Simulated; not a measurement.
# Hf2SnC: one candidate structure, part 2 of 2

Where does Hf2SnC go from the start given, structure listed in a database for this formula (P6_3/mmc, No. 194)?

DFT r2SCAN, scalar-relativistic, plane waves, PAW. Earlier steps stand in the parts before.

### 3 The relaxation

Contents of input.yaml:

```yaml
crystal:
  lattice:
    - [3.3267918323, 0.0, 0.0]
    - [-1.6633959161, 2.8810862398, 0.0]
    - [0.0, 0.0, 14.41627952]
  atoms:
    - { symbol: Hf, position: [0.33333333, 0.66666667, 0.08438765] }
    - { symbol: Hf, position: [0.66666667, 0.33333333, 0.58438765] }
    - { symbol: Hf, position: [0.66666667, 0.33333333, 0.91561235] }
    - { symbol: Hf, position: [0.33333333, 0.66666667, 0.41561235] }
    - { symbol: Sn, position: [0.33333333, 0.66666667, 0.75] }
    - { symbol: Sn, position: [0.66666667, 0.33333333, 0.25] }
    - { symbol: C, position: [0.0, 0.0, 0.0] }
    - { symbol: C, position: [0.0, 0.0, 0.5] }
basis:
  ecutwfc: 500
kpoints:
  mp_grid: { grid: [12, 12, 4] }
hamiltonian:
  xc: r2scan
scf:
  occupations: { method: gaussian, width: 0.1 }
output:
  forces: true
  stress: true
  eigenvalues: true
relax:
  adjacent_minimum: "off"
  f_tol: 0.01
  max_steps: 80
  cell: { stress_tol: 0.05 }
```

On the command line:

```sh
dft run input.yaml --threads 1 --pin off --max-ram 2560MiB --backend cpu --events-out ev --progress --plain --runs-dir out
```

The log of the run:

```text
Warning: RAYON_NUM_THREADS=1 ignored (pool sized by the plan → 1); use --threads N
Engine: dft, aarch64-unknown-linux-gnu
Pseudopotentials: kind: paw
Pseudopotential: Hf, paw, valence charge 26, recommended cutoff 500 eV (meta_gga), Hf.paw
Pseudopotential: Sn, paw, valence charge 14, recommended cutoff 500 eV (meta_gga), Sn.paw
Pseudopotential: C, paw, valence charge 4, recommended cutoff 500 eV (meta_gga), C.paw
Functional definition: r2SCAN
  parameter k0 = 0.174
  parameter k1 = 0.065
  parameter a1 = 4.9479
  exchange = r2scan_x(k0 = k0, k1 = k1, a1 = a1)
  correlation = r2scan_c
Crystal: 8 atoms, lattice volume = 138.177 Å³
Basis set: ecut = 500 eV, 3449 PW (Γ), exchange–correlation on 100×100×432 points (64 copies of the dense FFT grid, shifted against one another)
Bands: 84, of which v1, the nominal top of the filled ones, is band 70 counted from 1 (69 counted from 0)
Symmetry: 24 space group operations
Space group: P63/mmc (ITA 194), of the structure as read, at distance tolerance 5.2e-5 Å
k-points: 57 of 576
Non-local potential: Hf, projectors of the file, l = 0: 3, l = 1: 2, l = 2: 2, l = 3: 3
Non-local potential: Sn, projectors of the file, l = 0: 2, l = 1: 2, l = 2: 2, l = 3: 2
Non-local potential: C, projectors of the file, l = 0: 2, l = 1: 2, l = 2: 1
PAW form: soft (Blöchl's): semilocal exchange-correlation on the pseudo side does not see the compensation charge
PAW frozen core: Hf, regenerated for the run's functional (the file was generated under x = pbe(κ = 0.804, μ = 0.2195149727645171), c = pbe(β = 0.06672455060314922))
PAW frozen core: Sn, regenerated for the run's functional (the file was generated under x = pbe(κ = 0.804, μ = 0.2195149727645171), c = pbe(β = 0.06672455060314922))
PAW frozen core: C, regenerated for the run's functional (the file was generated under x = pbe(κ = 0.804, μ = 0.2195149727645171), c = pbe(β = 0.06672455060314922))
PAW one-centre angular grid: Hf, 974 points (default); XC on 160 Gauss nodes
PAW one-centre angular grid: Sn, 590 points (default); XC on 249 of its mesh's 2787 points in the sphere
PAW one-centre angular grid: C, 302 points (default); XC on 239 of its mesh's 2573 points in the sphere
Initial density: superposition of atomic densities (neutral atoms: chi_scale 0, normalization atom), corrected by the library's trained network
Initial wavefunctions: pseudopotential atomic-orbital guess
Functional: x = r2scan, c = r2scan; τ floored in thin density (d = 2e-4 eV/Å³)
SCF iter   1: F=—  HF=-75519.444679 eV  |F-HF|=—  |Δ(HF+E_count)|=         —  Δρ=8.11e-3  dr2=8.15e-2  dr2_τ=3.36e-1  ethr=1.77e-3  ⟨swp⟩=5.9  Hψ=15789  notcnv=0  defer=41
preconditioner: auto → Kerker (q_TF=auto, 2.734 Å⁻¹)  [metal: Δε(μ)=0.012 eV  Ē_g=18.937 eV  σ=0.100 eV  W_gap=0.07  n_scr=54 (ndim 8)  ℏωp=36.3 eV  f_vac=0.000  D(μ)=4.34/eV (n_scr^D=40)]
SCF iter   2: F=—  HF=-75519.530307 eV  |F-HF|=—  |Δ(HF+E_count)|=   8.56e-2  Δρ=4.15e-3  dr2=2.44e-2  dr2_τ=4.00e-3  ethr=5.82e-5  ⟨swp⟩=2.0  Hψ=9891  notcnv=0  defer=426
SCF iter   3: F=—  HF=-75519.526166 eV  |F-HF|=—  |Δ(HF+E_count)|=   4.14e-3  Δρ=3.08e-3  dr2=1.22e-2  dr2_τ=4.78e-4  ethr=1.74e-5  ⟨swp⟩=2.0  Hψ=6611  notcnv=0  defer=426
SCF iter   4: F=—  HF=-75519.527587 eV  |F-HF|=—  |Δ(HF+E_count)|=   1.42e-3  Δρ=5.50e-4  dr2=3.51e-4  dr2_τ=5.19e-5  ethr=8.69e-6  ⟨swp⟩=2.0  Hψ=5773  notcnv=0  defer=426
SCF iter   5: F=—  HF=-75519.527647 eV  |F-HF|=—  |Δ(HF+E_count)|=   5.96e-5  Δρ=2.16e-4  dr2=9.43e-5  dr2_τ=1.38e-5  ethr=2.51e-7  ⟨swp⟩=2.0  Hψ=6942  notcnv=0  defer=426
SCF iter   6: F=—  HF=-75519.527787 eV  |F-HF|=—  |Δ(HF+E_count)|=   1.40e-4  Δρ=7.11e-5  dr2=1.01e-5  dr2_τ=3.06e-7  ethr=6.74e-8  ⟨swp⟩=2.0  Hψ=6265  notcnv=0  defer=426
SCF iter   7: F=—  HF=-75519.527788 eV  |F-HF|=—  |Δ(HF+E_count)|=   1.41e-6  Δρ=1.69e-5  dr2=5.28e-7  dr2_τ=6.54e-8  ethr=7.22e-9  ⟨swp⟩=2.0  Hψ=7672  notcnv=0  defer=426
SCF iter   8: F=-75519.527788 eV  HF=-75519.527788 eV  |F-HF|=2.95e-8  |Δ(HF+E_count)|=   3.16e-8  Δρ=6.01e-6  dr2=6.50e-8  dr2_τ=9.15e-10  ethr=7.14e-11  ⟨swp⟩=10.0  Hψ=22113  notcnv=0
SCF 1 converged in 8 iterations: F = -75519.527788 eV  dr2 = 6.50e-8
relax step   1: F+E_penalty+E_count = -75519.52778824 eV  Δ(F+E_penalty+E_count) = +0.000e0 eV  max|allowed force component| = 1.861e-1 eV/Å  Δτ_max = 0.0000 Å  P = +0.759 GPa  Ω = 138.177 Å³  (8 SCF iters, dr2 threshold 1.00e-7 eV, accepted)
Crystal: 8 atoms, lattice volume = 138.634 Å³
Basis set: ecut = 500 eV, 3461 PW (Γ), exchange–correlation on 100×100×432 points (64 copies of the dense FFT grid, shifted against one another)
Initial density: handed on by an earlier stage of this run
Initial wavefunctions: those handed on with the density
iter 1 solved again at ethr=3.73e-5 eV; its pass at ethr=3.10e-3 eV (dr2=5.22e-2 eV) is discarded
SCF iter   1: F=—  HF=-75519.477671 eV  |F-HF|=—  |Δ(HF+E_count)|=         —  Δρ=2.90e-3  dr2=4.89e-2  dr2_τ=1.06e-1  ethr=3.73e-5  ⟨swp⟩=1.9  Hψ=16716  notcnv=0
preconditioner: auto → Kerker (q_TF=auto, 2.733 Å⁻¹)  [metal: Δε(μ)=0.013 eV  Ē_g=18.733 eV  σ=0.100 eV  W_gap=0.07  n_scr=54 (ndim 8)  ℏωp=36.2 eV  f_vac=0.000  D(μ)=3.93/eV (n_scr^D=28)]
SCF iter   2: F=—  HF=-75519.531727 eV  |F-HF|=—  |Δ(HF+E_count)|=   5.41e-2  Δρ=1.76e-3  dr2=2.29e-2  dr2_τ=6.86e-5  ethr=3.49e-5  ⟨swp⟩=2.0  Hψ=8204  notcnv=0
SCF iter   3: F=—  HF=-75519.528580 eV  |F-HF|=—  |Δ(HF+E_count)|=   3.15e-3  Δρ=1.04e-3  dr2=2.33e-3  dr2_τ=1.35e-4  ethr=1.64e-5  ⟨swp⟩=2.0  Hψ=5751  notcnv=0
SCF iter   4: F=—  HF=-75519.528210 eV  |F-HF|=—  |Δ(HF+E_count)|=   3.71e-4  Δρ=5.05e-4  dr2=8.36e-4  dr2_τ=1.52e-5  ethr=1.67e-6  ⟨swp⟩=2.0  Hψ=7106  notcnv=0
SCF iter   5: F=—  HF=-75519.528202 eV  |F-HF|=—  |Δ(HF+E_count)|=   7.63e-6  Δρ=1.79e-4  dr2=1.32e-4  dr2_τ=1.38e-5  ethr=5.97e-7  ⟨swp⟩=2.0  Hψ=7288  notcnv=0
SCF iter   6: F=—  HF=-75519.528223 eV  |F-HF|=—  |Δ(HF+E_count)|=   2.14e-5  Δρ=1.14e-4  dr2=1.46e-5  dr2_τ=6.95e-7  ethr=9.41e-8  ⟨swp⟩=2.0  Hψ=8774  notcnv=0
SCF iter   7: F=—  HF=-75519.528228 eV  |F-HF|=—  |Δ(HF+E_count)|=   4.16e-6  Δρ=1.88e-5  dr2=6.02e-7  dr2_τ=1.84e-7  ethr=5.71e-10  ⟨swp⟩=5.9  Hψ=24364  notcnv=0
SCF iter   8: F=-75519.528228 eV  HF=-75519.528228 eV  |F-HF|=1.12e-7  |Δ(HF+E_count)|=   4.50e-7  Δρ=1.27e-5  dr2=2.84e-7  dr2_τ=9.85e-9  ethr=4.30e-10  ⟨swp⟩=5.0  Hψ=19450  notcnv=0
SCF 2 converged in 8 iterations: F = -75519.528228 eV  dr2 = 2.84e-7
relax step   2: F+E_penalty+E_count = -75519.52822785 eV  Δ(F+E_penalty+E_count) = -4.396e-4 eV  max|allowed force component| = 2.021e-1 eV/Å  Δτ_max = 0.0171 Å  P = -0.362 GPa  Ω = 138.634 Å³  energy of the carried Pulay correction = -4.614e-5 eV  (8 SCF iters, dr2 threshold 8.00e-7 eV, accepted)
Crystal: 8 atoms, lattice volume = 138.714 Å³
iter 1 solved again at ethr=9.51e-6 eV; its pass at ethr=3.10e-3 eV (dr2=1.33e-2 eV) is discarded
SCF iter   1: F=—  HF=-75519.514617 eV  |F-HF|=—  |Δ(HF+E_count)|=         —  Δρ=1.59e-3  dr2=1.24e-2  dr2_τ=3.87e-2  ethr=9.51e-6  ⟨swp⟩=1.7  Hψ=16429  notcnv=0
preconditioner: auto → Kerker (q_TF=auto, 2.732 Å⁻¹)  [metal: Δε(μ)=0.018 eV  Ē_g=18.743 eV  σ=0.100 eV  W_gap=0.10  n_scr=54 (ndim 8)  ℏωp=36.2 eV  f_vac=0.000  D(μ)=4.14/eV (n_scr^D=28)]
SCF iter   2: F=—  HF=-75519.533238 eV  |F-HF|=—  |Δ(HF+E_count)|=   1.86e-2  Δρ=9.09e-4  dr2=5.47e-3  dr2_τ=2.63e-5  ethr=8.88e-6  ⟨swp⟩=2.0  Hψ=8759  notcnv=0
SCF iter   3: F=—  HF=-75519.532488 eV  |F-HF|=—  |Δ(HF+E_count)|=   7.50e-4  Δρ=4.39e-4  dr2=5.43e-4  dr2_τ=2.42e-5  ethr=3.90e-6  ⟨swp⟩=2.0  Hψ=5615  notcnv=0
SCF iter   4: F=—  HF=-75519.532539 eV  |F-HF|=—  |Δ(HF+E_count)|=   5.06e-5  Δρ=2.33e-4  dr2=1.95e-4  dr2_τ=4.57e-6  ethr=3.88e-7  ⟨swp⟩=2.0  Hψ=7222  notcnv=0
SCF iter   5: F=—  HF=-75519.532525 eV  |F-HF|=—  |Δ(HF+E_count)|=   1.34e-5  Δρ=8.01e-5  dr2=2.59e-5  dr2_τ=2.55e-6  ethr=1.39e-7  ⟨swp⟩=2.0  Hψ=7286  notcnv=0
SCF iter   6: F=—  HF=-75519.532512 eV  |F-HF|=—  |Δ(HF+E_count)|=   1.36e-5  Δρ=5.45e-5  dr2=3.18e-6  dr2_τ=1.82e-7  ethr=1.85e-8  ⟨swp⟩=2.0  Hψ=8771  notcnv=0
SCF iter   7: F=-75519.532513 eV  HF=-75519.532513 eV  |F-HF|=1.60e-8  |Δ(HF+E_count)|=   1.14e-6  Δρ=9.21e-6  dr2=1.66e-7  dr2_τ=2.14e-8  ethr=5.71e-10  ⟨swp⟩=6.9  Hψ=20778  notcnv=0
SCF 3 converged in 7 iterations: F = -75519.532513 eV  dr2 = 1.66e-7
relax step   3: F+E_penalty+E_count = -75519.53251306 eV  Δ(F+E_penalty+E_count) = -4.285e-3 eV  max|allowed force component| = 2.247e-2 eV/Å  Δτ_max = 0.0106 Å  P = -0.075 GPa  Ω = 138.714 Å³  energy of the carried Pulay correction = -5.425e-5 eV  (7 SCF iters, dr2 threshold 8.00e-7 eV, accepted)
[... 12 lines left out ...]
relax step   4: F+E_penalty+E_count = -75519.53262571 eV  Δ(F+E_penalty+E_count) = -1.126e-4 eV  max|allowed force component| = 6.737e-3 eV/Å  Δτ_max = 0.0016 Å  P = +0.045 GPa  Ω = 138.532 Å³  energy of the carried Pulay correction = -3.588e-5 eV  (7 SCF iters, dr2 threshold 6.78e-8 eV, accepted)
[... 10 lines left out ...]
relax step   5: F+E_penalty+E_count = -75519.53272409 eV  Δ(F+E_penalty+E_count) = -9.838e-5 eV  max|allowed force component| = 6.317e-4 eV/Å  Δτ_max = 0.0004 Å  P = -0.000 GPa  Ω = 138.594 Å³  energy of the carried Pulay correction = -4.217e-5 eV  (5 SCF iters, dr2 threshold 3.60e-8 eV, accepted)
Initial wavefunctions: pseudopotential atomic-orbital guess (no wavefunctions were taken with the density)
iter 1 solved again at ethr=2.89e-8 eV; its pass at ethr=3.10e-3 eV (dr2=4.05e-5 eV) is discarded
SCF iter   1: F=—  HF=-75519.532636 eV  |F-HF|=—  |Δ(HF+E_count)|=         —  Δρ=5.57e-6  dr2=3.37e-8  dr2_τ=7.61e-9  ethr=2.89e-8  ⟨swp⟩=4.0  Hψ=30272  notcnv=0
SCF iter   2: F=—  HF=-75519.532764 eV  |F-HF|=—  |Δ(HF+E_count)|=   1.28e-4  Δρ=3.23e-6  dr2=1.49e-8  dr2_τ=1.36e-9  ethr=2.41e-11  ⟨swp⟩=2.4  Hψ=9239  notcnv=0
SCF iter   3: F=—  HF=-75519.532764 eV  |F-HF|=—  |Δ(HF+E_count)|=   4.02e-9  Δρ=2.30e-6  dr2=9.39e-9  dr2_τ=3.35e-10  ethr=1.07e-11  ⟨swp⟩=2.0  Hψ=6279  notcnv=0
SCF iter   4: F=—  HF=-75519.532764 eV  |F-HF|=—  |Δ(HF+E_count)|=   2.49e-9  Δρ=5.98e-7  dr2=3.72e-10  dr2_τ=6.03e-11  ethr=6.70e-12  ⟨swp⟩=2.0  Hψ=6692  notcnv=0
SCF iter   5: F=-75519.532764 eV  HF=-75519.532764 eV  |F-HF|=1.46e-11  |Δ(HF+E_count)|=  3.49e-10  Δρ=1.81e-7  dr2=4.65e-11  dr2_τ=8.66e-12  ethr=1.00e-12  ⟨swp⟩=3.9  Hψ=18691  notcnv=0
SCF 6 converged in 5 iterations: F = -75519.532764 eV  dr2 = 4.65e-11
relax step   6: F+E_penalty+E_count = -75519.53276394 eV  Δ(F+E_penalty+E_count) = -3.985e-5 eV  max|allowed force component| = 5.434e-4 eV/Å  Δτ_max = 0.0000 Å  P = -0.000 GPa  Ω = 138.594 Å³  stress off target by 4.68e-3 GPa  SCF on the basis re-selected at this cell (its energy is not comparable with the rows above)  (5 SCF iters)
basis re-selected at this cell: Δ(F+E_penalty+E_count) = -3.985e-5 eV, ΔP = -0.000 GPa vs the last step (what re-selecting the basis moved, of the pressure what is left beyond the Pulay correction that the steps carried, after the strain that the cell walked since its last selection, with what the two solves' SCF thresholds leave and, on support functions, any second-order correction that the steps lacked; it is no measure of the basis error at this ecutwfc). This SCF's stress stands 4.68e-3 GPa from its target on what of the cell is left free (relax.cell.stress_tol is 5.00e-2 GPa) and its largest allowed force component is 5.43e-4 eV/Å (relax.f_tol is 1.00e-2 eV/Å): within both
SCF converged after 5 iterations
Free energy (F): -75519.532764 eV
Harris-Foulkes:  -75519.532764 eV  (|F-HF|=1.46e-11)
Internal energy: -75519.512143 eV  (E = F + TS)
E sigma→0 (E₀):  -75519.522453 eV
Entropy (-TS):   -0.020621 eV (-2.578 meV/atom)
Fermi energy:    18.538280 eV
--- Per-component energies (eV) ---
  E_band       = 37.970063
  E_kinetic    = 2251.590584
  E_local      = -24415.212333  (includes V_loc(G=0)·N_el)
  E_nonlocal   = -5006.862482
  E_hartree    = 11853.213746
  E_xc         = -1980.714132
  E_vxc        = -1517.811668  (∫ρ·V_xc dr)
  E_paw        = -36330.356199  (= ΣΔE_a)
  E_vpaw       = 4941.913086  (= ΣTr[D̂ρ^β])
  E_aug_tail   = 0.000003  (compensation charges beyond the density's cutoff)
  E_vtau       = 77.925257  (kinetic-family band-sum trace: ∫τ·v_τ [+ j·A + Jᵃ·Aᵃ] dr)
  E_ewald      = -21893.878507
  E_core_change = 2.707180  (= ΣΔE_core)
  E_smearing   = -0.020621  (= −TS)
  E_closure    = 0.000000  (closes the sum)
  Σ components = -75519.532764   (vs F -75519.532764, Δ=0.00e0)
--- Forces (eV/Å), atoms counted from 1 ---
  atom   1  Hf    -0.00000000    -0.00000000    -0.00054335
  atom   2  Hf     0.00000000     0.00000000    -0.00054335
  atom   3  Hf     0.00000000     0.00000000     0.00054335
  atom   4  Hf    -0.00000000    -0.00000000     0.00054335
  atom   5  Sn    -0.00000000     0.00000000     0.00000000
  atom   6  Sn     0.00000000    -0.00000000     0.00000000
  atom   7  C      0.00000000     0.00000000     0.00000000
  atom   8  C      0.00000000     0.00000000     0.00000000
  max |Σ_I F_I| component: 4.63e-17 eV/Å
--- Stress (GPa, compression-positive) ---
        0.001992       0.000000       0.000000
        0.000000       0.001992       0.000000
        0.000000       0.000000      -0.004682
  P = ⅓ Tr σ = -0.0002 GPa (-0.002 kbar)
--- Band table (eV; the first three rows and the last of 57) ---
  k-point 0: bands = ["-45.2503", "-45.2502", "-45.2067", "-45.2066", "-13.6845", "-13.6779", "-13.1725", "-13.1648", "-13.1042", "-13.1042", "-13.1041", "-13.1041", "-13.0311", "-13.0311", "-13.0310", "-13.0310", "-3.7443", "-3.7443", "-3.7442", "-3.7442", "-3.6479", "-3.6473", "-3.5805", "-3.5805", "-3.5805", "-3.5805", "5.5463", "5.7236", "6.3031", "6.3034", "6.3121", "6.3121", "6.3134", "6.3134", "6.3335", "6.3335", "6.3335", "6.3335", "6.3397", "6.3398", "6.3543", "6.3550", "6.3679", "6.3679", "6.3695", "6.3695", "6.3752", "6.3752", "6.3753", "6.3753", "6.4125", "6.4125", "6.4157", "6.4157", "6.4561", "6.5873", "7.5546", "8.2426", "11.5919", "12.7789", "14.3550", "15.1634", "15.1634", "15.1958", "15.1958", "15.8140", "18.6071", "19.4002", "19.4964", "19.4964", "19.5517", "19.5517", "20.8471", "20.8471", "21.2772", "21.2772", "21.9965", "22.3814", "22.4222", "22.4222", "22.4741", "22.5164", "22.5164", "23.9355"]
  k-point 1: bands = ["-45.2503", "-45.2502", "-45.2067", "-45.2067", "-13.6836", "-13.6788", "-13.1714", "-13.1659", "-13.1042", "-13.1042", "-13.1041", "-13.1041", "-13.0311", "-13.0311", "-13.0310", "-13.0310", "-3.7443", "-3.7443", "-3.7442", "-3.7442", "-3.6478", "-3.6474", "-3.5805", "-3.5805", "-3.5805", "-3.5805", "5.5706", "5.6960", "6.3031", "6.3033", "6.3123", "6.3123", "6.3132", "6.3132", "6.3335", "6.3335", "6.3335", "6.3335", "6.3397", "6.3398", "6.3544", "6.3549", "6.3681", "6.3681", "6.3692", "6.3692", "6.3752", "6.3752", "6.3752", "6.3752", "6.4125", "6.4125", "6.4157", "6.4157", "6.4673", "6.5556", "7.6615", "8.1416", "11.7370", "12.5434", "14.6170", "15.1681", "15.1681", "15.1910", "15.1910", "15.6086", "18.7592", "19.3110", "19.5049", "19.5049", "19.5440", "19.5440", "20.8985", "20.8985", "21.1991", "21.1991", "22.1230", "22.3904", "22.4359", "22.4359", "22.4692", "22.5024", "22.5024", "23.2302"]
  k-point 2: bands = ["-45.2502", "-45.2502", "-45.2067", "-45.2067", "-13.6812", "-13.6812", "-13.1686", "-13.1686", "-13.1042", "-13.1042", "-13.1042", "-13.1042", "-13.0310", "-13.0310", "-13.0310", "-13.0310", "-3.7443", "-3.7443", "-3.7443", "-3.7443", "-3.6476", "-3.6476", "-3.5805", "-3.5805", "-3.5805", "-3.5805", "5.6316", "5.6316", "6.3032", "6.3032", "6.3127", "6.3127", "6.3127", "6.3127", "6.3335", "6.3335", "6.3335", "6.3335", "6.3398", "6.3398", "6.3547", "6.3547", "6.3687", "6.3687", "6.3687", "6.3687", "6.3752", "6.3752", "6.3752", "6.3752", "6.4125", "6.4125", "6.4157", "6.4157", "6.5022", "6.5022", "7.9038", "7.9038", "12.1052", "12.1052", "15.1326", "15.1326", "15.1795", "15.1795", "15.1795", "15.1795", "19.0646", "19.0646", "19.5249", "19.5249", "19.5249", "19.5249", "21.0361", "21.0361", "21.0361", "21.0361", "22.3874", "22.3874", "22.4690", "22.4690", "22.4690", "22.4690", "22.5843", "22.5843"]
  k-point 56: bands = ["-45.2023", "-45.2023", "-45.2023", "-45.2023", "-13.5119", "-13.5119", "-13.5115", "-13.5115", "-13.5034", "-13.5034", "-13.2790", "-13.2790", "-13.1839", "-13.1839", "-13.1836", "-13.1836", "-3.6695", "-3.6695", "-3.6606", "-3.6606", "-3.6456", "-3.6456", "-3.6404", "-3.6404", "-3.5348", "-3.5348", "6.1840", "6.1840", "6.3237", "6.3237", "6.3251", "6.3251", "6.3259", "6.3259", "6.3481", "6.3481", "6.3483", "6.3483", "6.3484", "6.3484", "6.3592", "6.3592", "6.3594", "6.3594", "6.3672", "6.3672", "6.3678", "6.3678", "6.3705", "6.3705", "6.3949", "6.3949", "6.3949", "6.3949", "7.5658", "7.5658", "12.1761", "12.1761", "13.6103", "13.6103", "13.9672", "13.9672", "14.7459", "14.7459", "15.5154", "15.5154", "15.5535", "15.5535", "16.1712", "16.1712", "18.5510", "18.5510", "19.6569", "19.6569", "21.0665", "21.0665", "21.5959", "21.5959", "22.0199", "22.0199", "23.2890", "23.2890", "23.7226", "23.7226"]
--- Relaxed structure (5 steps of the walk, 5 accepted, 1 SCFs on fresh bases) ---
  F+E_penalty+E_count = -75519.53276394 eV   max|allowed force component| = 5.434e-4 eV/Å   (the final SCF, on the basis selected at the relaxed cell)
  cell:  # Å, volume = 138.5945 Å³
    - [3.3360051244478157, -2.894734634726058e-11, 0.0]
    - [-1.6680025621988386, 2.88906518494135, 0.0]
    - [0.0, 0.0, 14.380096646979322]
  atoms:
    - { symbol: Hf, position: [0.3333333333333333, 0.6666666666666667, 0.08492121524638169] }
    - { symbol: Hf, position: [0.6666666666666667, 0.33333333333333337, 0.5849212152463816] }
    - { symbol: Hf, position: [0.6666666666666667, 0.33333333333333337, 0.9150787847536184] }
    - { symbol: Hf, position: [0.3333333333333333, 0.6666666666666667, 0.4150787847536183] }
    - { symbol: Sn, position: [0.3333333333333333, 0.6666666666666667, 0.7499999999999999] }
    - { symbol: Sn, position: [0.6666666666666667, 0.33333333333333337, 0.25] }
    - { symbol: C, position: [-1.4933078019223128e-35, -5.744694563832714e-36, 3.3373015095398383e-20] }
    - { symbol: C, position: [-2.7566945070024215e-35, -5.030959784586458e-35, 0.5] }
```

Run time: 7.3 min. Hardware: 1 thread of Arm Neoverse V2, shared host; peak memory 1.1 GiB.

Step by step:

```csv
step,energy from step 1 (eV/cell),largest force component (eV/Å),pressure (GPa),volume (Å³)
1,0.0000,0.1861,0.76,138.18
2,-0.0004,0.2021,-0.36,138.63
3,-0.0047,0.0225,-0.08,138.71
4,-0.0048,0.0067,0.04,138.53
5,-0.0049,0.0006,0.00,138.59
6,-0.0050,0.0005,0.00,138.59
```

Step 1 is the start. Step 6 repeats the geometry before it on a plane-wave basis chosen anew for that cell, so its energy need not be comparable with the rows above.

|  | before | after | change |
| --- | --- | --- | --- |
| a (Å) | 3.327 | 3.336 | +0.3 % |
| b (Å) | 3.327 | 3.336 | +0.3 % |
| c (Å) | 14.416 | 14.380 | -0.3 % |
| volume (Å³/atom) | 17.27 | 17.32 | +0.3 % |
| shortest distance (Å) | 2.274 | 2.281 | +0.3 % |
| space group (0.01 Å) | P6_3/mmc | P6_3/mmc | same |

Forces and stress were held to the start's 24 operations: a distortion of lower symmetry was not tested.

### 4 Results

This closing draws on all 2 parts. Changes of volume or cell count from the first structure of part 1.

Formation energies count from the elements, computed with the same settings in runs not shown here.

| quantity | value |
| --- | --- |
| cell | a = 3.336 Å, b = 3.336 Å, c = 14.380 Å, α = 90.00°, β = 90.00°, γ = 120.00° |
| space group | P6_3/mmc (No. 194) |
| volume | 17.32 Å³/atom |
| gap on the mesh | none (metal) |
| formation energy from the elements | -0.832 eV/atom |

The space group stayed P6_3/mmc, and from the first guess the volume went from 17.27 to 17.32 Å³/atom. With -0.83 eV/atom it lies under the elements, which doesn't yet make it stable against other compounds of them. The runs treat Hf without spin-orbit coupling.
